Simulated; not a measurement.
# SnSe2: one atom moved over a plane

The task, for SnSe2: map the energy of atom 2 (Se) over a plane.

The COD entry's cell or inner coordinates are ideal or old and differ from later refinements, so a difference from it is no clean test against experiment.

Computed with an electronic-structure code (DFT PBE, scalar-relativistic, plane waves, PAW, unless a step's input says otherwise).

## Step 1: The system as given

Symmetry: P-3m1, No. 164, trigonal system. The conventional cell has a = 3.811 Å, b = 3.811 Å, c = 6.137 Å, α = 90.00°, β = 90.00°, γ = 120.00°. Sn (site symmetry -3m) has 6 Se at 2.68 Å in its first shell of neighbours. Se (site symmetry 3m) is surrounded by 3 Sn at 2.68 Å.

As a file:

```cif
data_structure
_symmetry_space_group_name_H-M 'P 1'
_symmetry_Int_Tables_number 1
_cell_length_a 3.8110
_cell_length_b 3.8110
_cell_length_c 6.1370
_cell_angle_alpha 90.000
_cell_angle_beta 90.000
_cell_angle_gamma 120.000
_cell_volume 77.19
loop_
_atom_site_label
_atom_site_type_symbol
_atom_site_fract_x
_atom_site_fract_y
_atom_site_fract_z
_atom_site_occupancy
Sn1 Sn 0.00000 0.00000 0.00000 1
Se1 Se 0.33333 0.66667 0.25000 1
Se2 Se 0.66667 0.33333 0.75000 1
```

No relaxation comes first: the listed cell is the starting point.

## Step 2: The reference cell

The reference gives a free energy of -16963.2843 eV, pressure 5.27 GPa, largest force 0.721 eV/Å and gap on the mesh 0.71 eV. It was computed beforehand with the settings of the runs below.

## Step 3: The scan: one atom moved over a plane

Atom 2 (Se) is moved by p along (0.707, 0.707, 0.000) and q along (0.000, 0.000, 1.000) (Å), all else fixed; its images in the other cells move with it. Points alike by symmetry are run once.

## Step 4: p = -0.300, q = -0.300

input.yaml

```yaml
crystal:
  lattice:
    - [3.8109987816, 0.0, 0.0]
    - [-1.9054993908, 3.3004217586, 0.0]
    - [0.0, 0.0, 6.137]
  atoms:
    - { symbol: Sn, position: [0.0, 0.0, 0.0] }
    - { symbol: Se, position: [0.2455331159, 0.6023924466, 0.2011161805] }
    - { symbol: Se, position: [0.6666666667, 0.3333333333, 0.75] }
basis:
  ecutwfc: 420
kpoints:
  mp_grid: { grid: [12, 12, 6] }
hamiltonian:
  xc: pbe
scf:
  occupations: { method: gaussian, width: 0.05 }
output:
  forces: true
  stress: true
  eigenvalues: true
  write_density: true
  write_potential: true
  elf: true
  volumetric_format: npy
```

Command:

```sh
$ dft run input.yaml --threads 1 --pin off --max-ram 2560MiB --backend cpu --events-out ev --progress --plain --runs-dir out
```

Output:

```text
Warning: RAYON_NUM_THREADS=1 ignored (pool sized by the plan → 1); use --threads N
Engine: dft, x86_64-unknown-linux-gnu
Pseudopotentials: kind: paw
Pseudopotential: Sn, paw, valence charge 14, recommended cutoff 420 eV (normal), Sn.paw
Pseudopotential: Se, paw, valence charge 16, recommended cutoff 420 eV (normal), Se.paw
Functional definition: PBE
  parameter kappa = 0.804
  parameter beta = 0.06672455060314922
  exchange = pbe_x(kappa = kappa, mu = beta*pi^2/3)
  correlation = pbe_c(beta = beta)
Crystal: 3 atoms, lattice volume = 77.191 Å³
Basis set: ecut = 420 eV, 1485 PW (Γ), exchange–correlation on 54×54×90 points (8 copies of the dense FFT grid, shifted against one another)
Bands: 28, of which v1, the nominal top of the filled ones, is band 23 counted from 1 (22 counted from 0)
Symmetry: 1 space group operations
Space group: P1 (ITA 1), of the structure as read, at distance tolerance 4.3e-5 Å
k-points: 436 of 864 (time reversal used)
Non-local potential: Sn, projectors of the file, l = 0: 2, l = 1: 2, l = 2: 2, l = 3: 2
Non-local potential: Se, projectors of the file, l = 0: 2, l = 1: 2, l = 2: 3, l = 3: 1
PAW form: soft (Blöchl's): semilocal exchange-correlation on the pseudo side does not see the compensation charge
PAW one-centre angular grid: Sn, 590 points (default); XC on 64 Gauss nodes
PAW one-centre angular grid: Se, 590 points (default); XC on 64 Gauss nodes
Initial density: superposition of atomic densities (neutral atoms: chi_scale 0, normalization atom), corrected by the library's trained network
Initial wavefunctions: pseudopotential atomic-orbital guess
Functional: x = pbe(κ = 0.804, μ = 0.2195149727645171), c = pbe(β = 0.06672455060314922)
SCF iter   1: F=—  HF=-16962.264835 eV  |F-HF|=—  |Δ(HF+E_count)|=         —  Δρ=2.33e-3  dr2=6.76e-3  ethr=1.77e-3  ⟨swp⟩=6.5  Hψ=55513  notcnv=0
preconditioner: auto → Resta (q_TF=auto, 2.503 Å⁻¹)  ε∞=2.7  [insulator: Δε(μ)=0.484 eV  Ē_g=16.672 eV  σ=0.050 eV  W_gap=1.00  n_scr=22 (ndim 8)  ℏωp=21.6 eV  f_vac=0.137  D(μ)=0.00/eV (n_scr^D=0)  ε∞_Penn≈2.7]
SCF iter   2: F=—  HF=-16962.262380 eV  |F-HF|=—  |Δ(HF+E_count)|=   2.46e-3  Δρ=1.13e-3  dr2=9.05e-4  ethr=1.47e-5  ⟨swp⟩=2.1  Hψ=18023  notcnv=0  defer=52
SCF iter   3: F=—  HF=-16962.262330 eV  |F-HF|=—  |Δ(HF+E_count)|=   4.95e-5  Δρ=4.00e-4  dr2=1.04e-4  ethr=1.97e-6  ⟨swp⟩=3.0  Hψ=21797  notcnv=0  defer=52
SCF iter   4: F=—  HF=-16962.262348 eV  |F-HF|=—  |Δ(HF+E_count)|=   1.74e-5  Δρ=1.26e-4  dr2=1.25e-5  ethr=2.26e-7  ⟨swp⟩=2.1  Hψ=19486  notcnv=0  defer=52
SCF iter   5: F=—  HF=-16962.262355 eV  |F-HF|=—  |Δ(HF+E_count)|=   6.80e-6  Δρ=3.42e-5  dr2=1.07e-6  ethr=2.71e-8  ⟨swp⟩=2.0  Hψ=15261  notcnv=0  defer=52
SCF iter   6: F=—  HF=-16962.262355 eV  |F-HF|=—  |Δ(HF+E_count)|=   7.51e-7  Δρ=1.38e-5  dr2=2.20e-7  ethr=2.33e-9  ⟨swp⟩=2.0  Hψ=21689  notcnv=0  defer=52
SCF iter   7: F=-16962.262355 eV  HF=-16962.262355 eV  |F-HF|=3.16e-9  |Δ(HF+E_count)|=   1.37e-7  Δρ=4.65e-6  dr2=1.92e-8  ethr=2.17e-10  ⟨swp⟩=13.2  Hψ=101161  notcnv=0
SCF 1 converged in 7 iterations: F = -16962.262355 eV  dr2 = 1.92e-8
  Residual-converged pass: ⟨swp⟩=1.0  Hψ=13957  notcnv=0  max |occ|·‖R‖ = 7.1e-9 eV (tolerance 1.0e-8 eV)  dr2=1.92e-8  dr2_onsite=1.46e-8  max |Δocc| = 1.5e-21
SCF converged after 7 iterations
Free energy (F): -16962.262355 eV
Harris-Foulkes:  -16962.262355 eV  (|F-HF|=3.16e-9)
Internal energy: -16962.262355 eV  (E = F + TS)
E sigma→0 (E₀):  -16962.262355 eV
Fermi energy:    8.508001 eV
--- Per-component energies (eV) ---
  E_band       = -864.029058
  E_kinetic    = 432.114908
  E_local      = -6519.211211  (includes V_loc(G=0)·N_el)
  E_nonlocal   = -1222.904460
  E_hartree    = 3332.460234
  E_xc         = -592.546028
  E_vxc        = -294.971420  (∫ρ·V_xc dr)
  E_paw        = -7963.524410  (= ΣΔE_a)
  E_vpaw       = 76.021867  (= ΣTr[D̂ρ^β])
  E_aug_tail   = -0.001199  (compensation charges beyond the density's cutoff)
  E_ewald      = -4428.650189
  E_smearing   = -0.000000  (= −TS)
  E_closure    = -0.000000  (closes the sum)
  Σ components = -16962.262355   (vs F -16962.262355, Δ=0.00e0)
--- Forces (eV/Å), atoms counted from 1 ---
  atom   1  Sn    -0.74640236    -1.77719974    -3.35102232
  atom   2  Se     1.11884501     2.00941334     4.59922576
  atom   3  Se    -0.37244508    -0.23221778    -1.24822192
  max |Σ_I F_I| component: 1.85e-5 eV/Å
--- Stress (GPa, compression-positive) ---
       10.564698      -2.772922       3.738014
       -2.772922      16.570668       5.588901
        3.738014       5.588900      16.695901
  P = ⅓ Tr σ = 14.6104 GPa (146.104 kbar)
--- Band table (eV; the first three rows and the last of 436) ---
  k-point 0: bands = ["-39.0685", "-39.0570", "-38.9952", "-38.9258", "-38.9147", "-38.3910", "-38.3881", "-38.3453", "-38.3214", "-38.3111", "-13.4755", "-13.4148", "-13.3581", "-13.3383", "-13.3301", "-6.6217", "-4.1161", "2.5375", "5.8776", "7.1741", "7.7366", "7.9041", "8.2211", "9.0909", "10.8420", "11.9981", "13.3624", "15.7336"]
  k-point 1: bands = ["-39.0685", "-39.0570", "-38.9952", "-38.9258", "-38.9147", "-38.3910", "-38.3881", "-38.3453", "-38.3214", "-38.3111", "-13.4755", "-13.4148", "-13.3581", "-13.3383", "-13.3301", "-6.6052", "-4.1634", "2.7016", "5.8775", "7.1819", "7.6687", "7.7440", "7.9139", "9.4066", "10.9107", "11.9584", "13.3019", "15.8879"]
  k-point 2: bands = ["-39.0685", "-39.0570", "-38.9952", "-38.9258", "-38.9147", "-38.3910", "-38.3881", "-38.3453", "-38.3214", "-38.3111", "-13.4755", "-13.4148", "-13.3580", "-13.3383", "-13.3301", "-6.5708", "-4.2575", "3.0782", "5.8756", "6.8863", "7.2138", "7.7254", "7.9288", "9.6931", "11.0464", "11.8815", "13.1862", "16.1263"]
  k-point 435: bands = ["-39.0680", "-39.0569", "-38.9953", "-38.9257", "-38.9145", "-38.3904", "-38.3881", "-38.3454", "-38.3214", "-38.3108", "-13.5426", "-13.3952", "-13.3609", "-13.3175", "-13.3038", "-4.8513", "-3.6464", "0.0515", "3.1137", "4.8929", "6.1410", "6.9583", "7.8478", "9.4391", "11.9684", "13.8208", "14.1646", "15.6265"]
```

Run time: 52 s. Hardware: 1 thread of Intel Xeon 6975P-C (Granite Rapids), shared host; peak memory 0.94 GiB.

Density in a lattice plane of the grid's cell (edges 3.81 and 6.14 Å, at 0.000 of the third edge), which holds Sn.

Values in e/Å³, 12 rows by 8 columns:
```
 5.29  2.18  0.39  0.20  0.17  0.20  0.40  2.17
 0.44  0.32  0.25  0.27  0.29  0.27  0.25  0.33
 0.10  0.11  0.17  0.28  0.36  0.28  0.17  0.11
 0.03  0.05  0.10  0.19  0.25  0.18  0.09  0.05
 0.01  0.02  0.04  0.08  0.10  0.07  0.04  0.02
 0.01  0.01  0.02  0.03  0.03  0.03  0.02  0.01
 0.01  0.01  0.02  0.03  0.03  0.02  0.02  0.01
 0.03  0.03  0.05  0.07  0.08  0.06  0.04  0.03
 0.09  0.10  0.12  0.15  0.15  0.11  0.08  0.08
 0.44  0.33  0.22  0.20  0.18  0.16  0.17  0.30
 5.32  2.20  0.40  0.20  0.15  0.17  0.36  2.19
16.81  6.10  0.59  0.18  0.12  0.17  0.58  6.10
```
Columns run along the first of these edges and rows up along the second, over one cell in 8 and 12 even steps from the bottom left corner. Atoms in the plane (fractional): Sn at (0.00, 0.00).

ELF in the same plane.

Ten even steps from '0' (0.00) to '9' (0.71):
```
00233332333320
12334555554332
33346777776433
33357888887543
22357999987532
01247999986311
00136899986210
00024788864100
00002344431000
00000001000000
00000000000000
00000111100000
00012344310000
00123566531000
22234566542112
33345666643223
33345566543333
12334444433332
00233332233320
00133321223310
```
Columns run along the first of these edges and rows up along the second, over one cell in 14 and 20 even steps from the bottom left corner. Atoms in the plane (fractional): Sn at (0.00, 0.00).

Both are smooth fields of the valence electrons: close to the nuclei they are not physical.

Maxima of ELF outside the ion cores: 0.89 beside Se, off the lines to its neighbours, 0.9 Å from Se; 0.83 in the shell around Se, 0.9 Å from Se; 0.81 on the Se–Sn line, 0.9 Å from Se.

## Step 5: p = -0.300, q = 0.000

input.yaml, as its differences from that of step 4:

```diff
@@ -7,3 +7,3 @@
     - { symbol: Sn, position: [0.0, 0.0, 0.0] }
-    - { symbol: Se, position: [0.2455331159, 0.6023924466, 0.2011161805] }
+    - { symbol: Se, position: [0.2455331159, 0.6023924466, 0.25] }
     - { symbol: Se, position: [0.6666666667, 0.3333333333, 0.75] }
@@ -21,5 +21 @@
   eigenvalues: true
-  write_density: true
-  write_potential: true
-  elf: true
-  volumetric_format: npy
```

Command:

```sh
$ dft run input.yaml --threads 1 --pin off --max-ram 2560MiB --backend cpu --events-out ev --progress --plain --runs-dir out
```

Output (excerpt; [...] marks lines left out):

```text
Warning: RAYON_NUM_THREADS=1 ignored (pool sized by the plan → 1); use --threads N
[...]
[... 4 set-up lines as earlier in the session ...]
[...]
Crystal: 3 atoms, lattice volume = 77.191 Å³
Basis set: ecut = 420 eV, 1485 PW (Γ), exchange–correlation on 54×54×90 points (8 copies of the dense FFT grid, shifted against one another)
Bands: 28, of which v1, the nominal top of the filled ones, is band 23 counted from 1 (22 counted from 0)
[... 2 set-up lines as earlier in the session ...]
k-points: 436 of 864 (time reversal used)
[...]
SCF iter   1: F=—  HF=-16963.124632 eV  |F-HF|=—  |Δ(HF+E_count)|=         —  Δρ=1.58e-3  dr2=2.68e-3  ethr=1.77e-3  ⟨swp⟩=6.5  Hψ=54501  notcnv=0
[...]
SCF iter   6: F=-16963.123585 eV  HF=-16963.123585 eV  |F-HF|=3.47e-8  |Δ(HF+E_count)|=   3.22e-7  Δρ=6.58e-6  dr2=4.27e-8  ethr=2.17e-10  ⟨swp⟩=8.8  Hψ=57933  notcnv=0
[...]
SCF converged after 6 iterations
Free energy (F): -16963.123585 eV
[...]
E sigma→0 (E₀):  -16963.123585 eV
Fermi energy:    8.395310 eV
[...]
--- Forces (eV/Å), atoms counted from 1 ---
  atom   1  Sn    -0.26760263    -0.72612418    -0.45332527
  atom   2  Se     0.50911908     0.89391362     1.18623070
  atom   3  Se    -0.24151870    -0.16779348    -0.73289093
[...]
--- Stress (GPa, compression-positive) ---
        4.759242      -0.538236       1.799957
       -0.538236       6.160368       2.860024
        1.799956       2.860023       8.076291
  P = ⅓ Tr σ = 6.3320 GPa (63.320 kbar)
--- Band table (eV; the first three rows and the last of 436) ---
[...]
```

Run time: 33 s. Hardware: 1 thread of Intel Xeon 6975P-C (Granite Rapids), shared host; peak memory 0.95 GiB.

## Step 6: At p = -0.300, q = 0.300

input.yaml, as its differences from that of step 5:

```diff
@@ -7,3 +7,3 @@
     - { symbol: Sn, position: [0.0, 0.0, 0.0] }
-    - { symbol: Se, position: [0.2455331159, 0.6023924466, 0.25] }
+    - { symbol: Se, position: [0.2455331159, 0.6023924466, 0.2988838195] }
     - { symbol: Se, position: [0.6666666667, 0.3333333333, 0.75] }
```

Command:

```sh
$ dft run input.yaml --threads 1 --pin off --max-ram 2560MiB --backend cpu --events-out ev --progress --plain --runs-dir out
```

Output (excerpt; [...] marks lines left out):

```text
Warning: RAYON_NUM_THREADS=1 ignored (pool sized by the plan → 1); use --threads N
[...]
[... 4 set-up lines as earlier in the session ...]
[...]
Crystal: 3 atoms, lattice volume = 77.191 Å³
Basis set: ecut = 420 eV, 1485 PW (Γ), exchange–correlation on 54×54×90 points (8 copies of the dense FFT grid, shifted against one another)
Bands: 28, of which v1, the nominal top of the filled ones, is band 23 counted from 1 (22 counted from 0)
[... 2 set-up lines as earlier in the session ...]
k-points: 436 of 864 (time reversal used)
[...]
SCF iter   1: F=—  HF=-16963.077893 eV  |F-HF|=—  |Δ(HF+E_count)|=         —  Δρ=2.57e-3  dr2=1.41e-2  ethr=1.77e-3  ⟨swp⟩=6.5  Hψ=54179  notcnv=0
[...]
SCF iter   6: F=-16963.074648 eV  HF=-16963.074648 eV  |F-HF|=2.29e-8  |Δ(HF+E_count)|=   2.16e-7  Δρ=8.41e-6  dr2=5.33e-8  ethr=2.17e-10  ⟨swp⟩=9.0  Hψ=59049  notcnv=0
[...]
SCF converged after 6 iterations
Free energy (F): -16963.074648 eV
[...]
E sigma→0 (E₀):  -16963.074246 eV
Entropy (-TS):   -0.000802 eV (-0.267 meV/atom)
Fermi energy:    8.667783 eV
[...]
--- Forces (eV/Å), atoms counted from 1 ---
  atom   1  Sn     0.00508587    -0.16829844     1.61456916
  atom   2  Se     0.17972778     0.32148365    -1.21744792
  atom   3  Se    -0.18481333    -0.15317750    -0.39712349
[...]
--- Stress (GPa, compression-positive) ---
        2.782244       0.253579       0.402946
        0.253579       2.525872       0.988228
        0.402946       0.988227      -0.562125
  P = ⅓ Tr σ = 1.5820 GPa (15.820 kbar)
--- Band table (eV; the first three rows and the last of 436) ---
[...]
```

Run time: 33 s. Hardware: 1 thread of Intel Xeon 6975P-C (Granite Rapids), shared host; peak memory 0.93 GiB.

## Step 7: p = 0.000, q = -0.300

input.yaml, as its differences from that of step 6:

```diff
@@ -7,3 +7,3 @@
     - { symbol: Sn, position: [0.0, 0.0, 0.0] }
-    - { symbol: Se, position: [0.2455331159, 0.6023924466, 0.2988838195] }
+    - { symbol: Se, position: [0.3333333333, 0.6666666667, 0.2011161805] }
     - { symbol: Se, position: [0.6666666667, 0.3333333333, 0.75] }
```

Command:

```sh
$ dft run input.yaml --threads 1 --pin off --max-ram 2560MiB --backend cpu --events-out ev --progress --plain --runs-dir out
```

Output (excerpt; [...] marks lines left out):

```text
[...]
SCF converged after 7 iterations
Free energy (F): -16962.618330 eV
[...]
E sigma→0 (E₀):  -16962.618330 eV
Fermi energy:    8.633990 eV
[...]
--- Forces (eV/Å), atoms counted from 1 ---
  atom   1  Sn    -0.00000000     0.00000000    -2.58991737
  atom   2  Se     0.00000000     0.00000000     3.73825160
  atom   3  Se    -0.00000000    -0.00000000    -1.14835877
[...]
--- Stress (GPa, compression-positive) ---
       12.152559       0.000000       0.000000
        0.000000      12.152559       0.000000
        0.000000       0.000000      13.975887
  P = ⅓ Tr σ = 12.7603 GPa (127.603 kbar)
--- Band table (eV; the first three rows and the last of 100) ---
  k-point 0: bands = ["-39.0901", "-39.0901", "-38.9939", "-38.9939", "-38.9590", "-38.3323", "-38.3323", "-38.2834", "-38.2834", "-38.2649", "-13.3529", "-13.3529", "-13.2953", "-13.2695", "-13.2695", "-6.5730", "-4.0879", "2.5511", "6.5552", "6.5552", "7.7959", "7.7959", "8.2310", [...]
[...]
```

Wall time 9.7 s (1 thread of Intel Xeon 6975P-C (Granite Rapids), shared host); peak memory 0.5 GiB.

## Step 8: At p = 0.000, q = 0.300

input.yaml, as its differences from that of step 7:

```diff
@@ -7,3 +7,3 @@
     - { symbol: Sn, position: [0.0, 0.0, 0.0] }
-    - { symbol: Se, position: [0.3333333333, 0.6666666667, 0.2011161805] }
+    - { symbol: Se, position: [0.3333333333, 0.6666666667, 0.2988838195] }
     - { symbol: Se, position: [0.6666666667, 0.3333333333, 0.75] }
```

Command:

```sh
$ dft run input.yaml --threads 1 --pin off --max-ram 2560MiB --backend cpu --events-out ev --progress --plain --runs-dir out
```

Output (excerpt; [...] marks lines left out):

```text
[...]
SCF converged after 6 iterations
Free energy (F): -16963.131021 eV
[...]
E sigma→0 (E₀):  -16963.130602 eV
Entropy (-TS):   -0.000838 eV (-0.279 meV/atom)
Fermi energy:    8.530268 eV
[...]
--- Forces (eV/Å), atoms counted from 1 ---
  atom   1  Sn     0.00000000     0.00000000     1.88883036
  atom   2  Se    -0.00000000     0.00000000    -1.47344799
  atom   3  Se    -0.00000000    -0.00000000    -0.41541800
[...]
--- Stress (GPa, compression-positive) ---
        2.399871      -0.000000       0.000000
       -0.000000       2.399871       0.000000
        0.000000       0.000000      -2.025923
  P = ⅓ Tr σ = 0.9246 GPa (9.246 kbar)
--- Band table (eV; the first three rows and the last of 100) ---
[...]
```

Run time: 7.5 s. Hardware: 1 thread of Intel Xeon 6975P-C (Granite Rapids), shared host; peak memory 0.5 GiB.

## Step 9: p = 0.300, q = -0.300

input.yaml, as its differences from that of step 8:

```diff
@@ -7,3 +7,3 @@
     - { symbol: Sn, position: [0.0, 0.0, 0.0] }
-    - { symbol: Se, position: [0.3333333333, 0.6666666667, 0.2988838195] }
+    - { symbol: Se, position: [0.4211335507, 0.7309408867, 0.2011161805] }
     - { symbol: Se, position: [0.6666666667, 0.3333333333, 0.75] }
```

Command:

```sh
$ dft run input.yaml --threads 1 --pin off --max-ram 2560MiB --backend cpu --events-out ev --progress --plain --runs-dir out
```

Output (excerpt; [...] marks lines left out):

```text
[...]
SCF converged after 7 iterations
Free energy (F): -16962.134924 eV
[...]
E sigma→0 (E₀):  -16962.134924 eV
Fermi energy:    8.563597 eV
[...]
--- Forces (eV/Å), atoms counted from 1 ---
  atom   1  Sn     2.84009624     1.79264404    -3.69780823
  atom   2  Se    -2.94050332    -2.02907285     4.92597344
  atom   3  Se     0.10041215     0.23643218    -1.22818869
[...]
--- Stress (GPa, compression-positive) ---
       17.383070       3.421488      -7.582312
        3.421488      11.005796      -5.663208
       -7.582312      -5.663208      17.538960
  P = ⅓ Tr σ = 15.3093 GPa (153.093 kbar)
--- Band table (eV; the first three rows and the last of 436) ---
  k-point 0: bands = ["-39.0611", "-39.0388", "-38.9848", "-38.9058", "-38.8965", "-38.4182", "-38.4123", "-38.3764", "-38.3390", "-38.3316", "-13.5401", "-13.4032", "-13.3761", "-13.3497", "-13.3365", "-6.6250", "-4.1305", "2.5332", "5.9530", "7.1598", "7.7291", "7.8732", "8.2154", [...]
[...]
```

It took 37 s on 1 thread of Intel Xeon 6975P-C (Granite Rapids), shared host; peak memory 0.93 GiB.

## Step 10: At p = 0.300, q = 0.000

input.yaml, as its differences from that of step 9:

```diff
@@ -7,3 +7,3 @@
     - { symbol: Sn, position: [0.0, 0.0, 0.0] }
-    - { symbol: Se, position: [0.4211335507, 0.7309408867, 0.2011161805] }
+    - { symbol: Se, position: [0.4211335507, 0.7309408867, 0.25] }
     - { symbol: Se, position: [0.6666666667, 0.3333333333, 0.75] }
```

Command:

```sh
$ dft run input.yaml --threads 1 --pin off --max-ram 2560MiB --backend cpu --events-out ev --progress --plain --runs-dir out
```

Output (excerpt; [...] marks lines left out):

```text
Warning: RAYON_NUM_THREADS=1 ignored (pool sized by the plan → 1); use --threads N
[...]
[... 4 set-up lines as earlier in the session ...]
[...]
Crystal: 3 atoms, lattice volume = 77.191 Å³
Basis set: ecut = 420 eV, 1485 PW (Γ), exchange–correlation on 54×54×90 points (8 copies of the dense FFT grid, shifted against one another)
Bands: 28, of which v1, the nominal top of the filled ones, is band 23 counted from 1 (22 counted from 0)
[... 2 set-up lines as earlier in the session ...]
k-points: 436 of 864 (time reversal used)
[...]
SCF iter   1: F=—  HF=-16963.069761 eV  |F-HF|=—  |Δ(HF+E_count)|=         —  Δρ=1.61e-3  dr2=2.72e-3  ethr=1.77e-3  ⟨swp⟩=6.5  Hψ=54496  notcnv=0
[...]
SCF iter   6: F=-16963.068707 eV  HF=-16963.068706 eV  |F-HF|=4.69e-8  |Δ(HF+E_count)|=   3.87e-7  Δρ=7.08e-6  dr2=5.17e-8  ethr=2.17e-10  ⟨swp⟩=6.0  Hψ=52912  notcnv=0
[...]
SCF converged after 6 iterations
Free energy (F): -16963.068707 eV
[...]
E sigma→0 (E₀):  -16963.068707 eV
Fermi energy:    8.452688 eV
[...]
--- Forces (eV/Å), atoms counted from 1 ---
  atom   1  Sn     1.19275082     0.72895670    -0.63704556
  atom   2  Se    -1.28792921    -0.89664475     1.35551456
  atom   3  Se     0.09518396     0.16769177    -0.71845090
[...]
--- Stress (GPa, compression-positive) ---
        6.478363       0.931823      -3.960731
        0.931823       4.939472      -2.875926
       -3.960729      -2.875924       8.606217
  P = ⅓ Tr σ = 6.6747 GPa (66.747 kbar)
--- Band table (eV; the first three rows and the last of 436) ---
  k-point 0: bands = ["-38.7365", "-38.7324", "-38.7076", "-38.6817", "-38.6763", "-38.6659", "-38.6434", "-38.6313", "-38.5631", "-38.5621", "-13.2287", "-13.1887", "-13.1566", "-13.1463", "-13.1426", "-5.9145", "-4.1299", "2.0085", "6.9154", "7.5079", "7.7809", "8.0438", "8.1779", [...]
[...]
```

Wall time 35 s (1 thread of Intel Xeon 6975P-C (Granite Rapids), shared host); peak memory 0.95 GiB.

[end of part 1 of 2]
